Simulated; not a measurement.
**C₂H₄F₂Si: a short trajectory**

Aim: follow C₂H₄F₂Si for 20 steps with a Nosé-Hoover thermostat (1000 K) and see how far bonds stretch and how energy moves between motion and potential.

Method: PBE/def2-SVP; program: unnamed code, Gaussian basis.

### Step 1. The relaxed structure

An earlier PBE0-D4 in a triple-zeta def2 set relaxation fixed the geometry.

SMILES `F[C@H]1[SiH2][C@@H]1F`, 9 atoms, charge 0, spin multiplicity 1.

Atoms are counted from 1 here; the program's logs count them from 0.

Bond lengths: F1–C2 1.367 Å, C2–Si3 1.877 Å, C2–C4 1.494 Å, C2–H6 1.092 Å, Si3–C4 1.877 Å, Si3–H7 1.477 Å, Si3–H8 1.477 Å, C4–F5 1.367 Å, C4–H9 1.092 Å. Angles: F1–C2–Si3 130.3°, F1–C2–C4 119.3°, F1–C2–H6 111.3°, Si3–C2–C4 66.6°, Si3–C2–H6 109.9°, C4–C2–H6 112.3°, C2–Si3–C4 46.9°, C2–Si3–H7 115.2°, C2–Si3–H8 123.1°, C4–Si3–H7 123.1°, C4–Si3–H8 115.2°, H7–Si3–H8 116.1°, C2–C4–Si3 66.6°, C2–C4–F5 119.3°, C2–C4–H9 112.3°, Si3–C4–F5 130.3°, Si3–C4–H9 109.9°, F5–C4–H9 111.3°.

Coordinates:

```xyz
9
C2H4F2Si
F    -1.4392   -0.6944    1.3720
C    -0.4152    0.0235    0.8209
Si    1.0278   -0.5396   -0.2399
C    -0.5159    0.4654   -0.6024
F    -0.6585    1.7958   -0.8807
H    -0.0960    0.8310    1.4834
H     2.3295    0.0741    0.0930
H     1.0818   -1.8649   -0.8898
H    -1.2255   -0.1372   -1.1737
```

### Step 2. Dynamics

File in.yaml:

```yaml
crystal:
  periodic: [false, false, false]
  atoms:
    - {symbol: F, position_ang: [-1.439244, -0.694442, 1.371966]}
    - {symbol: C, position_ang: [-0.415206, 0.023471, 0.820854]}
    - {symbol: Si, position_ang: [1.027844, -0.539586, -0.239896]}
    - {symbol: C, position_ang: [-0.515929, 0.465404, -0.602363]}
    - {symbol: F, position_ang: [-0.658536, 1.795806, -0.880709]}
    - {symbol: H, position_ang: [-0.096031, 0.831024, 1.483433]}
    - {symbol: H, position_ang: [2.329472, 0.074089, 0.093043]}
    - {symbol: H, position_ang: [1.081760, -1.864903, -0.889750]}
    - {symbol: H, position_ang: [-1.225531, -0.137164, -1.173677]}
basis:
  gaussian: {orbitals: def2-SVP}
hamiltonian: {xc: {name: PBE}}
md: {timestep: 1 fs, n_steps: 20, ensemble: nvt_nose_hoover, temperature: 1000, initial_velocities: maxwell_boltzmann, seed: 87}
```

The run is started by

```console
dft run in.yaml --threads 2 --pin off --events-out ev --progress --plain --max-ram 4352MiB
```

What it wrote:

```text
Functional definition: PBE
  name "PBE"
  cite "Perdew, Burke & Ernzerhof, Phys. Rev. Lett. 77, 3865 (1996) doi:10.1103/PhysRevLett.77.3865"
  parent pbe
  parameter kappa = 0.804
  parameter beta = 0.06672455060314922
  exchange = pbe_x(kappa = kappa, mu = beta*pi^2/3)
  correlation = pbe_c(beta = beta)
1040 factors; their error is unknown
mean field evaluation 1: about -15422.7104 eV, gradient 4.6e1 eV
mean field evaluation 2: about -15408.9412 eV, gradient 8.0e1 eV
mean field evaluation 4: about -15428.2057 eV, gradient 3.3e0 eV
mean field evaluation 8: about -15428.1545 eV, gradient 2.5e-1 eV
mean field evaluation 16: about -15428.1546 eV, gradient 4.3e-5 eV
mean field -15428.15461730 eV, -566.9742246071 hartree, gradient 4.3e-5 eV, S^2 0.000000; 0 other end points of the search recorded, 0 dependent functions left out
the calculation of the forces begins
reference -15428.15464439 eV, -566.9742256026 hartree; 24, 24 occupied and 70, 70 virtual orbitals, 1040 factors
md step     0: t =     0.00 fs  T =  1000.0 K  F+E_penalty+E_count = -15428.15461730 eV  E_kin = 0.904820 eV  conserved = -15427.24979731 eV  (26 SCF iters)
these checks for a lower state are left out or cut short: starts, cluster_reference, orbital_swaps, neighbouring_geometries, increment
1040 factors; their error is unknown
mean field -15428.14079993 eV, -566.9737168280 hartree, gradient 1.7e-5 eV, S^2 0.000000; 0 other end points of the search recorded, 0 dependent functions left out
the calculation of the forces begins
reference -15428.14082713 eV, -566.9737178276 hartree; 24, 24 occupied and 70, 70 virtual orbitals, 1040 factors
md step     1: t =     1.00 fs  T =   986.1 K  F+E_penalty+E_count = -15428.14079993 eV  E_kin = 0.892207 eV  conserved = -15427.24859340 eV  (30 SCF iters)
these checks for a lower state are left out or cut short: starts, cluster_reference, orbital_swaps, neighbouring_geometries, increment
1040 factors; their error is unknown
mean field -15428.05631892 eV, -566.9706122082 hartree, gradient 1.8e-5 eV, S^2 0.000000; 0 other end points of the search recorded, 0 dependent functions left out
the calculation of the forces begins
reference -15428.05634628 eV, -566.9706132138 hartree; 24, 24 occupied and 70, 70 virtual orbitals, 1040 factors
md step     2: t =     2.00 fs  T =   896.2 K  F+E_penalty+E_count = -15428.05631892 eV  E_kin = 0.810860 eV  conserved = -15427.24546344 eV  (29 SCF iters)
these checks for a lower state are left out or cut short: starts, cluster_reference, orbital_swaps, neighbouring_geometries, increment
1040 factors; their error is unknown
mean field evaluation 32: about -15428.0298 eV, gradient 1.6e-2 eV
mean field -15427.94711987 eV, -566.9665992170 hartree, gradient 1.9e-5 eV, S^2 0.000000; 0 other end points of the search recorded, 0 dependent functions left out
the calculation of the forces begins
reference -15427.94714738 eV, -566.9666002282 hartree; 24, 24 occupied and 70, 70 virtual orbitals, 1040 factors
md step     3: t =     3.00 fs  T =   778.0 K  F+E_penalty+E_count = -15427.94711987 eV  E_kin = 0.703961 eV  conserved = -15427.24318294 eV  (31 SCF iters)
these checks for a lower state are left out or cut short: starts, cluster_reference, orbital_swaps, neighbouring_geometries, increment
1040 factors; their error is unknown
mean field -15427.84975818 eV, -566.9630212410 hartree, gradient 1.9e-5 eV, S^2 0.000000; 0 other end points of the search recorded, 0 dependent functions left out
the calculation of the forces begins
reference -15427.84978582 eV, -566.9630222566 hartree; 24, 24 occupied and 70, 70 virtual orbitals, 1040 factors
md step     4: t =     4.00 fs  T =   671.7 K  F+E_penalty+E_count = -15427.84975818 eV  E_kin = 0.607796 eV  conserved = -15427.24203237 eV  (31 SCF iters)
these checks for a lower state are left out or cut short: starts, cluster_reference, orbital_swaps, neighbouring_geometries, increment
1040 factors; their error is unknown
mean field -15427.78224257 eV, -566.9605400882 hartree, gradient 2.0e-5 eV, S^2 0.000000; 0 other end points of the search recorded, 0 dependent functions left out
the calculation of the forces begins
reference -15427.78227027 eV, -566.9605411061 hartree; 24, 24 occupied and 70, 70 virtual orbitals, 1040 factors
md step     5: t =     5.00 fs  T =   596.9 K  F+E_penalty+E_count = -15427.78224257 eV  E_kin = 0.540078 eV  conserved = -15427.24231118 eV  (31 SCF iters)
these checks for a lower state are left out or cut short: starts, cluster_reference, orbital_swaps, neighbouring_geometries, increment
1040 factors; their error is unknown
mean field -15427.73920059 eV, -566.9589583243 hartree, gradient 2.0e-5 eV, S^2 0.000000; 0 other end points of the search recorded, 0 dependent functions left out
the calculation of the forces begins
reference -15427.73922827 eV, -566.9589593417 hartree; 24, 24 occupied and 70, 70 virtual orbitals, 1040 factors
md step     6: t =     6.00 fs  T =   547.1 K  F+E_penalty+E_count = -15427.73920059 eV  E_kin = 0.495070 eV  conserved = -15427.24438824 eV  (30 SCF iters)
these checks for a lower state are left out or cut short: starts, cluster_reference, orbital_swaps, neighbouring_geometries, increment
1040 factors; their error is unknown
mean field evaluation 64: about -15427.6901 eV, gradient 2.1e-5 eV
mean field -15427.69009549 eV, -566.9571537452 hartree, gradient 2.1e-5 eV, S^2 0.000000; 0 other end points of the search recorded, 0 dependent functions left out
the calculation of the forces begins
reference -15427.69012308 eV, -566.9571547594 hartree; 24, 24 occupied and 70, 70 virtual orbitals, 1040 factors
md step     7: t =     7.00 fs  T =   490.6 K  F+E_penalty+E_count = -15427.69009549 eV  E_kin = 0.443923 eV  conserved = -15427.24657381 eV  (31 SCF iters)
these checks for a lower state are left out or cut short: starts, cluster_reference, orbital_swaps, neighbouring_geometries, increment
1040 factors; their error is unknown
mean field -15427.60952682 eV, -566.9541929015 hartree, gradient 2.1e-5 eV, S^2 0.000000; 0 other end points of the search recorded, 0 dependent functions left out
the calculation of the forces begins
reference -15427.60955428 eV, -566.9541939105 hartree; 24, 24 occupied and 70, 70 virtual orbitals, 1040 factors
md step     8: t =     8.00 fs  T =   404.2 K  F+E_penalty+E_count = -15427.60952682 eV  E_kin = 0.365699 eV  conserved = -15427.24439398 eV  (31 SCF iters)
these checks for a lower state are left out or cut short: starts, cluster_reference, orbital_swaps, neighbouring_geometries, increment
1040 factors; their error is unknown
mean field -15427.53674228 eV, -566.9515181187 hartree, gradient 2.0e-5 eV, S^2 0.000000; 0 other end points of the search recorded, 0 dependent functions left out
the calculation of the forces begins
reference -15427.53676961 eV, -566.9515191232 hartree; 24, 24 occupied and 70, 70 virtual orbitals, 1040 factors
md step     9: t =     9.00 fs  T =   329.7 K  F+E_penalty+E_count = -15427.53674228 eV  E_kin = 0.298360 eV  conserved = -15427.23912233 eV  (31 SCF iters)
these checks for a lower state are left out or cut short: starts, cluster_reference, orbital_swaps, neighbouring_geometries, increment
1040 factors; their error is unknown
mean field -15427.54384987 eV, -566.9517793180 hartree, gradient 2.0e-5 eV, S^2 0.000000; 0 other end points of the search recorded, 0 dependent functions left out
the calculation of the forces begins
reference -15427.54387716 eV, -566.9517803208 hartree; 24, 24 occupied and 70, 70 virtual orbitals, 1040 factors
md step    10: t =    10.00 fs  T =   335.6 K  F+E_penalty+E_count = -15427.54384987 eV  E_kin = 0.303621 eV  conserved = -15427.24116817 eV  (31 SCF iters)
these checks for a lower state are left out or cut short: starts, cluster_reference, orbital_swaps, neighbouring_geometries, increment
1040 factors; their error is unknown
mean field -15427.60294912 eV, -566.9539511753 hartree, gradient 2.0e-5 eV, S^2 0.000000; 0 other end points of the search recorded, 0 dependent functions left out
the calculation of the forces begins
reference -15427.60297645 eV, -566.9539521797 hartree; 24, 24 occupied and 70, 70 virtual orbitals, 1040 factors
md step    11: t =    11.00 fs  T =   394.7 K  F+E_penalty+E_count = -15427.60294912 eV  E_kin = 0.357176 eV  conserved = -15427.24697529 eV  (31 SCF iters)
these checks for a lower state are left out or cut short: starts, cluster_reference, orbital_swaps, neighbouring_geometries, increment
1040 factors; their error is unknown
mean field evaluation 96: about -15427.6301 eV, gradient 2.5e-1 eV
mean field -15427.63022540 eV, -566.9549535600 hartree, gradient 2.1e-5 eV, S^2 0.000000; 0 other end points of the search recorded, 0 dependent functions left out
the calculation of the forces begins
reference -15427.63025283 eV, -566.9549545680 hartree; 24, 24 occupied and 70, 70 virtual orbitals, 1040 factors
md step    12: t =    12.00 fs  T =   424.8 K  F+E_penalty+E_count = -15427.63022540 eV  E_kin = 0.384341 eV  conserved = -15427.24742715 eV  (31 SCF iters)
these checks for a lower state are left out or cut short: starts, cluster_reference, orbital_swaps, neighbouring_geometries, increment
1040 factors; their error is unknown
mean field -15427.60964859 eV, -566.9541973764 hartree, gradient 2.1e-5 eV, S^2 0.000000; 0 other end points of the search recorded, 0 dependent functions left out
the calculation of the forces begins
reference -15427.60967612 eV, -566.9541983879 hartree; 24, 24 occupied and 70, 70 virtual orbitals, 1040 factors
md step    13: t =    13.00 fs  T =   405.0 K  F+E_penalty+E_count = -15427.60964859 eV  E_kin = 0.366493 eV  conserved = -15427.24508586 eV  (31 SCF iters)
these checks for a lower state are left out or cut short: starts, cluster_reference, orbital_swaps, neighbouring_geometries, increment
1040 factors; their error is unknown
mean field -15427.57261963 eV, -566.9528365872 hartree, gradient 2.2e-5 eV, S^2 0.000000; 0 other end points of the search recorded, 0 dependent functions left out
the calculation of the forces begins
reference -15427.57264722 eV, -566.9528376008 hartree; 24, 24 occupied and 70, 70 virtual orbitals, 1040 factors
md step    14: t =    14.00 fs  T =   366.7 K  F+E_penalty+E_count = -15427.57261963 eV  E_kin = 0.331775 eV  conserved = -15427.24317781 eV  (31 SCF iters)
these checks for a lower state are left out or cut short: starts, cluster_reference, orbital_swaps, neighbouring_geometries, increment
1040 factors; their error is unknown
mean field -15427.54981733 eV, -566.9519986180 hartree, gradient 2.3e-5 eV, S^2 0.000000; 0 other end points of the search recorded, 0 dependent functions left out
the calculation of the forces begins
reference -15427.54984494 eV, -566.9519996326 hartree; 24, 24 occupied and 70, 70 virtual orbitals, 1040 factors
md step    15: t =    15.00 fs  T =   343.2 K  F+E_penalty+E_count = -15427.54981733 eV  E_kin = 0.310569 eV  conserved = -15427.24199275 eV  (31 SCF iters)
these checks for a lower state are left out or cut short: starts, cluster_reference, orbital_swaps, neighbouring_geometries, increment
1040 factors; their error is unknown
mean field evaluation 128: about -15427.5603 eV, gradient 2.3e-5 eV
mean field -15427.56027875 eV, -566.9523830680 hartree, gradient 2.3e-5 eV, S^2 0.000000; 0 other end points of the search recorded, 0 dependent functions left out
the calculation of the forces begins
reference -15427.56030638 eV, -566.9523840836 hartree; 24, 24 occupied and 70, 70 virtual orbitals, 1040 factors
md step    16: t =    16.00 fs  T =   355.3 K  F+E_penalty+E_count = -15427.56027875 eV  E_kin = 0.321520 eV  conserved = -15427.24195045 eV  (30 SCF iters)
these checks for a lower state are left out or cut short: starts, cluster_reference, orbital_swaps, neighbouring_geometries, increment
1040 factors; their error is unknown
mean field -15427.60360775 eV, -566.9539753794 hartree, gradient 2.3e-5 eV, S^2 0.000000; 0 other end points of the search recorded, 0 dependent functions left out
the calculation of the forces begins
reference -15427.60363543 eV, -566.9539763968 hartree; 24, 24 occupied and 70, 70 virtual orbitals, 1040 factors
1040 factors; their error is unknown
mean field -15427.60360775 eV, -566.9539753794 hartree, gradient 2.7e-5 eV, S^2 0.000000; 1 other end points of the search recorded, 0 dependent functions left out
the calculation of the forces begins
reference -15427.60363543 eV, -566.9539763968 hartree; 24, 24 occupied and 70, 70 virtual orbitals, 1040 factors
md step    17: t =    17.00 fs  T =   401.8 K  F+E_penalty+E_count = -15427.60360775 eV  E_kin = 0.363528 eV  conserved = -15427.24380199 eV  (29 SCF iters)
these checks for a lower state are left out or cut short: starts, cluster_reference, orbital_swaps, neighbouring_geometries, increment
1040 factors; their error is unknown
mean field evaluation 160: about -15427.6505 eV, gradient 1.3e-4 eV
mean field -15427.65052882 eV, -566.9556996972 hartree, gradient 2.2e-5 eV, S^2 0.000000; 0 other end points of the search recorded, 0 dependent functions left out
the calculation of the forces begins
reference -15427.65055656 eV, -566.9557007163 hartree; 24, 24 occupied and 70, 70 virtual orbitals, 1040 factors
md step    18: t =    18.00 fs  T =   451.0 K  F+E_penalty+E_count = -15427.65052882 eV  E_kin = 0.408090 eV  conserved = -15427.24680435 eV  (30 SCF iters)
these checks for a lower state are left out or cut short: starts, cluster_reference, orbital_swaps, neighbouring_geometries, increment
1040 factors; their error is unknown
mean field -15427.65794645 eV, -566.9559722901 hartree, gradient 2.2e-5 eV, S^2 0.000000; 0 other end points of the search recorded, 0 dependent functions left out
the calculation of the forces begins
reference -15427.65797418 eV, -566.9559733089 hartree; 24, 24 occupied and 70, 70 virtual orbitals, 1040 factors
md step    19: t =    19.00 fs  T =   459.6 K  F+E_penalty+E_count = -15427.65794645 eV  E_kin = 0.415870 eV  conserved = -15427.24717646 eV  (30 SCF iters)
these checks for a lower state are left out or cut short: starts, cluster_reference, orbital_swaps, neighbouring_geometries, increment
1040 factors; their error is unknown
mean field -15427.62409629 eV, -566.9547283195 hartree, gradient 2.2e-5 eV, S^2 0.000000; 0 other end points of the search recorded, 0 dependent functions left out
the calculation of the forces begins
reference -15427.62412395 eV, -566.9547293360 hartree; 24, 24 occupied and 70, 70 virtual orbitals, 1040 factors
1040 factors; their error is unknown
mean field evaluation 192: about -15427.6241 eV, gradient 3.6e-3 eV
mean field -15427.62409629 eV, -566.9547283195 hartree, gradient 2.6e-5 eV, S^2 0.000000; 1 other end points of the search recorded, 0 dependent functions left out
the calculation of the forces begins
reference -15427.62412395 eV, -566.9547293360 hartree; 24, 24 occupied and 70, 70 virtual orbitals, 1040 factors
md step    20: t =    20.00 fs  T =   428.0 K  F+E_penalty+E_count = -15427.62409629 eV  E_kin = 0.387308 eV  conserved = -15427.24264848 eV  (30 SCF iters)
Total energy: -15427.62412395 eV, -566.9547293360 hartree
Atom 0 at    -1.482252    -0.775238     1.484222 Å, force     1.072322     0.551415    -1.506197 eV/Å
Atom 1 at    -0.473524     0.029591     0.824003 Å, force    -0.541673    -0.384631     0.057630 eV/Å
Atom 2 at     1.083214    -0.558762    -0.236253 Å, force    -0.648853     0.649428     0.275155 eV/Å
Atom 3 at    -0.509350     0.510050    -0.671401 Å, force     1.511061     1.433300     2.552620 eV/Å
Atom 4 at    -0.664786     1.886029    -0.936732 Å, force     0.057623    -1.539876     0.255883 eV/Å
Atom 5 at    -0.348957     0.838125     1.580392 Å, force     0.632063     0.235931    -0.662104 eV/Å
Atom 6 at     2.566571    -0.168763    -0.209109 Å, force    -0.632834     0.035005     0.339165 eV/Å
Atom 7 at     0.878384    -1.886181    -0.885499 Å, force     0.002804    -0.075224    -0.071165 eV/Å
Atom 8 at    -1.004156    -0.128450    -1.349004 Å, force    -1.452514    -0.905348    -1.240987 eV/Å
Dipole moment:     0.366972    -0.118908    -0.120191 e Å
```

Run time: 34 s. Hardware: 2 threads of Arm Neoverse V1, shared host.

### Step 3. The trajectory

Step by step, with energies from the first frame:

| time (fs) | T (K) | potential (meV) | conserved (meV) | C4–H9 (Å) |
| --- | --- | --- | --- | --- |
| 0.0 | 1000 | 0.0 | 0.00 | 1.092 |
| 1.0 | 986 | 13.8 | 1.20 | 1.134 |
| 2.0 | 896 | 98.3 | 4.33 | 1.171 |
| 3.0 | 778 | 207.5 | 6.61 | 1.195 |
| 4.0 | 672 | 304.9 | 7.77 | 1.199 |
| 5.0 | 597 | 372.4 | 7.49 | 1.183 |
| 6.0 | 547 | 415.4 | 5.41 | 1.149 |
| 7.0 | 491 | 464.5 | 3.22 | 1.105 |
| 8.0 | 404 | 545.1 | 5.40 | 1.062 |
| 9.0 | 330 | 617.9 | 10.67 | 1.038 |
| 10.0 | 336 | 610.8 | 8.63 | 1.044 |
| 11.0 | 395 | 551.7 | 2.82 | 1.076 |
| 12.0 | 425 | 524.4 | 2.37 | 1.123 |
| 13.0 | 405 | 545.0 | 4.71 | 1.167 |
| 14.0 | 367 | 582.0 | 6.62 | 1.198 |
| 15.0 | 343 | 604.8 | 7.80 | 1.210 |
| 16.0 | 355 | 594.3 | 7.85 | 1.201 |
| 17.0 | 402 | 551.0 | 5.99 | 1.172 |
| 18.0 | 451 | 504.1 | 2.99 | 1.130 |
| 19.0 | 460 | 496.7 | 2.62 | 1.086 |
| 20.0 | 428 | 530.5 | 7.15 | 1.054 |

Positions (Å) and forces (eV/Å) at 20.0 fs:

```xyz
9

F    -1.482   -0.775    1.484    1.072    0.551   -1.506
C    -0.474    0.030    0.824   -0.542   -0.385    0.058
Si    1.083   -0.559   -0.236   -0.649    0.649    0.275
C    -0.509    0.510   -0.671    1.511    1.433    2.553
F    -0.665    1.886   -0.937    0.058   -1.540    0.256
H    -0.349    0.838    1.580    0.632    0.236   -0.662
H     2.567   -0.169   -0.209   -0.633    0.035    0.339
H     0.878   -1.886   -0.885    0.003   -0.075   -0.071
H    -1.004   -0.128   -1.349   -1.453   -0.905   -1.241
```

### Step 4. What came out

| quantity | value |
| --- | --- |
| length | 20 steps of 1.0 fs |
| temperature, first and last frame | 1000, 428 K |
| temperature, second half | mean 397 K, from 336 to 460 K |
| swing of the potential | 618 meV |
| largest change of the conserved energy | 10.67 meV |
| range of C4–H9 | 1.038 to 1.210 Å |

**Reading.** From 1000 K at the start the temperature swings between 330 and 1000 K: with 9 atoms it has no steady value yet; starting near a minimum, about half of the kinetic energy flows into the potential. The conserved energy moves by 10.67 meV, 1.7 % of the potential's swing, so the step is short enough for this stretch. C4–H9 swings most, by 0.17 Å; no bond breaks. A run of 20 fs gives no averages.
